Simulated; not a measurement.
# MoPd: the effect of functional

MoPd:

```xyz
2
Lattice="2.8307 0.0000 0.0000 -1.4153 2.4514 0.0000 0.0000 0.0000 4.6265" Properties=species:S:1:pos:R:3 pbc="T T T"
Pd    0.0000    1.6343    0.0000
Mo    1.4153    0.8171    2.3132
```

The cell comes from a database or a generator and needn't be the stable form of this composition.

The cell isn't the ideal one: volume scaled by 1.04.

Alike in all runs:

```yaml
Program: an electronic-structure code
Task: single point
Potentials_or_basis: built-in PAW
k_mesh: 11 × 11 × 6
Occupations: fermi-dirac, width 0.05 eV
Spin: no spin polarisation
```

| functional | cutoff | pressure (GPa) |
| --- | --- | --- |
| LDA | 420 eV (not typed: the program's choice for these potentials) | -22.3 |
| PBEsol | 420 eV (not typed: the program's choice for these potentials) | ? |
| r2SCAN | 500 eV (not typed: the program's choice for these potentials) | -13.8 |

**Question.** What does the run with functional PBEsol give?

**Answer.** Pressure -17.6 GPa.

Caveats: the PAW data sets come from PBE, with cores solved anew for the run's functional, which leaves a small shift of forces and pressure.

Wall-clock times with 2 atoms in the input: PBEsol single point, 2.7 s; LDA single point, 3.4 s; r2SCAN single point, 7.6 s. They ran on one thread of Intel Xeon at 2.3 GHz. Each time covers all that its run computed. The hosts were shared with other jobs. The program was a development build.
